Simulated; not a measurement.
# C₂H₂BrF₃: single points with varied inputs, part 2 of 2

Gaussian basis; the settings change from run to run. The steps go on from the part before.

### Step 7. PBE/cc-pVTZ

Options: charge +1, multiplicity 2, restricted open-shell orbitals, atoms shaken by 0.03 Å, D3(BJ) dispersion, relativity set to none.

in.yaml reads:

```yaml
crystal:
  periodic: [false, false, false]
  atoms:
    - {symbol: F, position_ang: [-0.590695, -1.100697, 1.247996]}
    - {symbol: C, position_ang: [0.278593, -0.686007, 0.295092]}
    - {symbol: F, position_ang: [1.455950, -0.433212, 0.920212]}
    - {symbol: F, position_ang: [0.489748, -1.675599, -0.591129]}
    - {symbol: C, position_ang: [-0.249069, 0.543112, -0.454522]}
    - {symbol: Br, position_ang: [-0.539906, 2.061319, 0.666838]}
    - {symbol: H, position_ang: [-1.188591, 0.321300, -0.941294]}
    - {symbol: H, position_ang: [0.521466, 0.849364, -1.186779]}
basis:
  gaussian: {orbitals: cc-pVTZ}
total_charge: 1
magnetization: {spin_polarized: false, initial_magnetization: 1}
hamiltonian: {xc: {name: PBE}, dispersion: d3bj, pseudopotentials: {relativity: none}}
output: {forces: true}
```

Run with:

```sh
$ dft run in.yaml --threads 4 --pin off --events-out ev --progress --plain --max-ram 10444MiB
```

What it wrote:

```text
Functional definition: PBE
  name "PBE"
  cite "Perdew, Burke & Ernzerhof, Phys. Rev. Lett. 77, 3865 (1996) doi:10.1103/PhysRevLett.77.3865"
  parent pbe
  parameter kappa = 0.804
  parameter beta = 0.06672455060314922
  exchange = pbe_x(kappa = kappa, mu = beta*pi^2/3)
  correlation = pbe_c(beta = beta)
1260 factors; their error is unknown
mean field evaluation 1: about -80261.0313 eV, gradient 9.3e1 eV
mean field evaluation 2: about -80211.2029 eV, gradient 1.8e2 eV
mean field evaluation 4: about -80276.6794 eV, gradient 1.8e1 eV
mean field evaluation 8: about -80277.2831 eV, gradient 6.8e0 eV
mean field evaluation 16: about -80261.0322 eV, gradient 9.3e1 eV
mean field evaluation 32: about -80277.4300 eV, gradient 4.2e-5 eV
mean field evaluation 64: about -80277.3854 eV, gradient 1.3e0 eV
mean field evaluation 96: about -80276.8942 eV, gradient 3.6e0 eV
mean field evaluation 128: about -80246.8398 eV, gradient 3.0e1 eV
mean field -80277.42998392 eV, -2950.1411379127 hartree, gradient 8.2e-6 eV, S^2 0.750000; 9 other end points of the search recorded, 0 dependent functions left out
the calculation of the forces begins
reference -80277.43001143 eV, -2950.1411389237 hartree; 38, 37 occupied and 183, 184 virtual orbitals, 1260 factors
Total energy: -80277.58776173 eV, -2950.1469361401 hartree
Atom 0 at    -0.590695    -1.100697     1.247996 Å, force    -0.035903     0.367116    -0.717480 eV/Å
Atom 1 at     0.278593    -0.686007     0.295092 Å, force     1.473962    -1.804561     1.600770 eV/Å
Atom 2 at     1.455950    -0.433212     0.920212 Å, force    -0.527396     0.341302    -0.463165 eV/Å
Atom 3 at     0.489748    -1.675599    -0.591129 Å, force    -0.469696     0.605698     0.072430 eV/Å
Atom 4 at    -0.249069     0.543112    -0.454522 Å, force    -0.246851     0.660543    -0.617583 eV/Å
Atom 5 at    -0.539906     2.061319     0.666838 Å, force     0.094701     0.052501     0.161055 eV/Å
Atom 6 at    -1.188591     0.321300    -0.941294 Å, force    -0.422410    -0.185802    -0.185911 eV/Å
Atom 7 at     0.521466     0.849364    -1.186779 Å, force     0.133592    -0.036798     0.149884 eV/Å
Dipole moment:    -0.278756     0.652379    -0.441454 e Å
```

It took 27 s on 4 threads of Intel Xeon at 2.70GHz, shared host; peak memory 0.77 GiB.

Largest force 2.827 eV/Å.

### Step 8. SPW92/cc-pVDZ

Set apart from the defaults: density fitting with cc-pVTZ-jkfit.

in.yaml reads:

```yaml
crystal:
  periodic: [false, false, false]
  atoms:
    - {symbol: F, position_ang: [-0.605161, -1.093759, 1.199251]}
    - {symbol: C, position_ang: [0.265514, -0.656683, 0.290994]}
    - {symbol: F, position_ang: [1.425961, -0.434133, 0.905724]}
    - {symbol: F, position_ang: [0.459252, -1.647092, -0.594060]}
    - {symbol: C, position_ang: [-0.236406, 0.558890, -0.450681]}
    - {symbol: Br, position_ang: [-0.551837, 2.050511, 0.720001]}
    - {symbol: H, position_ang: [-1.173556, 0.309337, -0.942138]}
    - {symbol: H, position_ang: [0.508435, 0.855629, -1.184994]}
basis:
  gaussian: {orbitals: cc-pVDZ, fitting: {mean_field: cc-pVTZ-jkfit}}
hamiltonian: {xc: {name: SPW92}}
output: {forces: true}
```

The command is unchanged.

What it wrote:

```text
Functional definition: SPW92
  name "SPW92"
  cite "Dirac, Proc. Camb. Phil. Soc. 26, 376 (1930) doi:10.1017/S0305004100016108"
  cite "Slater, Phys. Rev. 81, 385 (1951) doi:10.1103/PhysRev.81.385"
  cite "Perdew & Wang, Phys. Rev. B 45, 13244 (1992) doi:10.1103/PhysRevB.45.13244"
  exchange = slater_x
  correlation = pw_c
662 factors; integrals over basis functions are off by at most 1.6e-1 eV
mean field evaluation 1: about -80130.8291 eV, gradient 4.9e1 eV
mean field evaluation 2: about -80123.8286 eV, gradient 7.1e1 eV
mean field evaluation 4: about -80135.5980 eV, gradient 3.1e0 eV
mean field evaluation 8: about -80135.6137 eV, gradient 1.4e-1 eV
mean field evaluation 16: about -80135.6137 eV, gradient 4.7e-5 eV
mean field -80135.61373328 eV, -2944.9294868282 hartree, gradient 4.7e-5 eV, S^2 0.000000; 0 other end points of the search recorded, 0 dependent functions left out
the calculation of the forces begins
reference -80135.61375438 eV, -2944.9294876037 hartree; 38, 38 occupied and 69, 69 virtual orbitals, 662 factors
Total energy: -80135.61375438 eV, -2944.9294876037 hartree
Atom 0 at    -0.605161    -1.093759     1.199251 Å, force    -0.124583     0.011645     0.107440 eV/Å
Atom 1 at     0.265514    -0.656683     0.290994 Å, force    -0.064412     0.163004    -0.080289 eV/Å
Atom 2 at     1.425961    -0.434133     0.905724 Å, force     0.117390     0.090145     0.072456 eV/Å
Atom 3 at     0.459252    -1.647092    -0.594060 Å, force    -0.000531    -0.068107    -0.157026 eV/Å
Atom 4 at    -0.236406     0.558890    -0.450681 Å, force     0.187368    -0.202733     0.841742 eV/Å
Atom 5 at    -0.551837     2.050511     0.720001 Å, force     0.013240    -0.027631     0.029419 eV/Å
Atom 6 at    -1.173556     0.309337    -0.942138 Å, force    -0.612030    -0.161099    -0.327753 eV/Å
Atom 7 at     0.508435     0.855629    -1.184994 Å, force     0.483557     0.194777    -0.485990 eV/Å
Dipole moment:    -0.071218     0.072934    -0.329083 e Å
```

Wall time 0.91 s (4 threads of Intel Xeon at 2.70GHz, shared host).

Largest force 0.886 eV/Å, dipole 1.65 D.

### Step 9. rPW86-PBE/def2-mTZVPP

Set apart from the defaults: charge -1, multiplicity 2, density fitting with cc-pVTZ-jkfit, D3(BJ) dispersion, relativity set to scalar, the search for lower states set to full.

in.yaml: that of step 8 with these lines changed.

```diff
@@ -12,4 +12,7 @@
 basis:
-  gaussian: {orbitals: cc-pVDZ, fitting: {mean_field: cc-pVTZ-jkfit}}
-hamiltonian: {xc: {name: SPW92}}
+  gaussian: {orbitals: def2-mTZVPP, fitting: {mean_field: cc-pVTZ-jkfit}}
+total_charge: -1
+magnetization: {spin_polarized: true, initial_magnetization: 1}
+hamiltonian: {xc: {name: rPW86-PBE}, dispersion: d3bj, pseudopotentials: {relativity: scalar}}
+scf: {lower_state_search: full}
 output: {forces: true}
```

Same command.

What it wrote:

```text
Functional definition: rPW86-PBE
  name "rPW86-PBE"
  cite "Murray, Lee & Langreth, J. Chem. Theory Comput. 5, 2754 (2009) doi:10.1021/ct900365q"
  cite "Perdew, Burke & Ernzerhof, Phys. Rev. Lett. 77, 3865 (1996) doi:10.1103/PhysRevLett.77.3865"
  parent pbe
  exchange = rpw86_x
  correlation = pbe_c
662 factors; integrals over basis functions are off by at most 2.1e-1 eV
mean field evaluation 1: about -81022.1958 eV, gradient 3.6e1 eV
mean field evaluation 2: about -81022.1955 eV, gradient 3.6e1 eV
mean field evaluation 4: about -81026.8930 eV, gradient 1.3e1 eV
mean field evaluation 8: about -81027.5438 eV, gradient 2.3e-1 eV
mean field evaluation 16: about -81027.5438 eV, gradient 2.7e-4 eV
mean field evaluation 32: about -80942.6973 eV, gradient 1.4e2 eV
mean field evaluation 64: about -81027.5440 eV, gradient 6.3e-2 eV
mean field evaluation 96: about -80981.2710 eV, gradient 1.1e2 eV
mean field evaluation 128: about -81027.5438 eV, gradient 7.4e-4 eV
mean field -81027.54383856 eV, -2977.7073136254 hartree, gradient 2.9e-5 eV, S^2 0.751191; 7 other end points of the search recorded, 0 dependent functions left out
the calculation of the forces begins
reference -81027.54392274 eV, -2977.7073167189 hartree; 39, 38 occupied and 117, 118 virtual orbitals, 662 factors
Total energy: -81027.70366190 eV, -2977.7131870247 hartree
Relativity: scalar
Atom 0 at    -0.605161    -1.093759     1.199251 Å, force    -1.255242    -1.039551     1.547203 eV/Å
Atom 1 at     0.265514    -0.656683     0.290994 Å, force    -1.502156     3.646837    -2.201822 eV/Å
Atom 2 at     1.425961    -0.434133     0.905724 Å, force     1.969943     0.007853     1.081135 eV/Å
Atom 3 at     0.459252    -1.647092    -0.594060 Å, force     0.863228    -3.247956    -1.324927 eV/Å
Atom 4 at    -0.236406     0.558890    -0.450681 Å, force     1.191224    -5.084458    -3.187593 eV/Å
Atom 5 at    -0.551837     2.050511     0.720001 Å, force    -1.295782     5.973256     4.462128 eV/Å
Atom 6 at    -1.173556     0.309337    -0.942138 Å, force    -0.117421    -0.170828    -0.169007 eV/Å
Atom 7 at     0.508435     0.855629    -1.184994 Å, force     0.146206    -0.085154    -0.207116 eV/Å
Dipole moment:     0.164832    -0.612572    -0.236322 e Å
```

It took 18 s on 4 threads of Intel Xeon at 2.70GHz, shared host.

Largest force 7.568 eV/Å, ⟨S²⟩ 0.751.

### Step 10. HSE06/aug-pcseg-2

Set apart from the defaults: D4 dispersion.

in.yaml: that of step 9 with these lines changed.

```diff
@@ -12,7 +12,4 @@
 basis:
-  gaussian: {orbitals: def2-mTZVPP, fitting: {mean_field: cc-pVTZ-jkfit}}
-total_charge: -1
-magnetization: {spin_polarized: true, initial_magnetization: 1}
-hamiltonian: {xc: {name: rPW86-PBE}, dispersion: d3bj, pseudopotentials: {relativity: scalar}}
-scf: {lower_state_search: full}
+  gaussian: {orbitals: aug-pcseg-2}
+hamiltonian: {xc: {name: HSE06}, dispersion: d4}
 output: {forces: true}
```

Same command.

What it wrote:

```text
Functional definition: HSE06
  name "HSE06"
  cite "Heyd, Scuseria & Ernzerhof, J. Chem. Phys. 118, 8207 (2003) doi:10.1063/1.1564060"
  cite "Krukau, Vydrov, Izmaylov & Scuseria, J. Chem. Phys. 125, 224106 (2006) doi:10.1063/1.2404663"
  cite "Heyd & Scuseria, J. Chem. Phys. 120, 7274 (2004) doi:10.1063/1.1668634"
  cite "Ernzerhof & Perdew, J. Chem. Phys. 109, 3313 (1998) doi:10.1063/1.476928"
  cite "Perdew, Burke & Ernzerhof, Phys. Rev. Lett. 77, 3865 (1996) doi:10.1103/PhysRevLett.77.3865"
  parent pbe
  parameter a = 0.25
  parameter omega = 0.11/bohr
  # The whole range is PBE's own exchange, as in plane waves. The composition of these papers is wPBEh.
  exchange = pbe_x - a*pbe_x_sr(omega) + a*exact_x_sr(omega)
  correlation = pbe_c
1585 factors; their error is unknown
131 factors; integrals over basis functions are off by at most 2.4e-6 eV
mean field evaluation 1: about -80285.5510 eV, gradient 5.2e1 eV
mean field evaluation 2: about -80281.8097 eV, gradient 6.4e1 eV
mean field evaluation 4: about -80290.4729 eV, gradient 2.6e0 eV
mean field evaluation 8: about -80290.8624 eV, gradient 1.7e-1 eV
mean field evaluation 16: about -80290.8625 eV, gradient 4.9e-5 eV
mean field -80290.86245768 eV, -2950.6347722184 hartree, gradient 4.9e-5 eV, S^2 0.000000; 0 other end points of the search recorded, 0 dependent functions left out
the calculation of the forces begins
reference -80290.86252123 eV, -2950.6347745541 hartree; 38, 38 occupied and 297, 297 virtual orbitals, 1585 factors
Total energy: -80290.99356319 eV, -2950.6395902571 hartree
Atom 0 at    -0.605161    -1.093759     1.199251 Å, force    -0.008203    -0.009861     0.014765 eV/Å
Atom 1 at     0.265514    -0.656683     0.290994 Å, force    -0.005168     0.011033    -0.011781 eV/Å
Atom 2 at     1.425961    -0.434133     0.905724 Å, force     0.015744    -0.002150     0.011309 eV/Å
Atom 3 at     0.459252    -1.647092    -0.594060 Å, force     0.003460    -0.014188    -0.008234 eV/Å
Atom 4 at    -0.236406     0.558890    -0.450681 Å, force     0.000634    -0.029082    -0.060939 eV/Å
Atom 5 at    -0.551837     2.050511     0.720001 Å, force    -0.009637     0.042156     0.027904 eV/Å
Atom 6 at    -1.173556     0.309337    -0.942138 Å, force     0.024521     0.008472     0.010208 eV/Å
Atom 7 at     0.508435     0.855629    -1.184994 Å, force    -0.021351    -0.006379     0.016769 eV/Å
Dipole moment:    -0.088423     0.115809    -0.351788 e Å
```

Wall time 13 s (4 threads of Intel Xeon at 2.70GHz, shared host); peak memory 1.5 GiB.

Largest force 0.068 eV/Å, dipole 1.83 D.

### Step 11. All runs side by side

```
                level  charge  multiplicity  geometry  functions  energy (eV)     time
    r2SCAN0/def2-TZVP      -1             2    shaken        215   -80292.558     12 s
      RPA/aug-cc-pVTZ       0             1   relaxed        335   -80256.803     19 s
      BLYP/def2-mTZVP       0             1    shaken        137   -80306.247    1.9 s
       PBE/def2-TZVPP       0             1   relaxed        231   -80287.574    2.6 s
    B3LYP5/def2-TZVPD       1             2   relaxed        269   -80290.093  2.2 min
          PBE/cc-pVTZ       1             2    shaken        221   -80277.588     27 s
        SPW92/cc-pVDZ       0             1   relaxed        107   -80135.614   0.91 s
rPW86-PBE/def2-mTZVPP      -1             2   relaxed        156   -81027.704     18 s
    HSE06/aug-pcseg-2       0             1   relaxed        335   -80290.994     13 s
```

### Step 12. Results

What follows sums up all 2 parts.

| quantity | value |
| --- | --- |
| runs | 9 |
| quickest | SPW92/cc-pVDZ, 0.91 s |
| slowest | B3LYP5/def2-TZVPD, 2.2 min |
| spread of total energies, same state and geometry | 155.4 eV |
| dipole, same state and geometry | 1.65 to 1.83 D |

**Reading.** B3LYP5/def2-TZVPD took 144 times as long as SPW92/cc-pVDZ. The jobs differ in tasks and options as well as level. Total energies at one charge and spin differ by 155 eV between levels, so only differences within one level mean anything. At the PBE0-D4/def2-TZVP geometry and in the same state, runs without warnings or point charges leave forces up to 0.89 eV/Å (SPW92/cc-pVDZ), against 4.3 eV/Å where the atoms were moved.
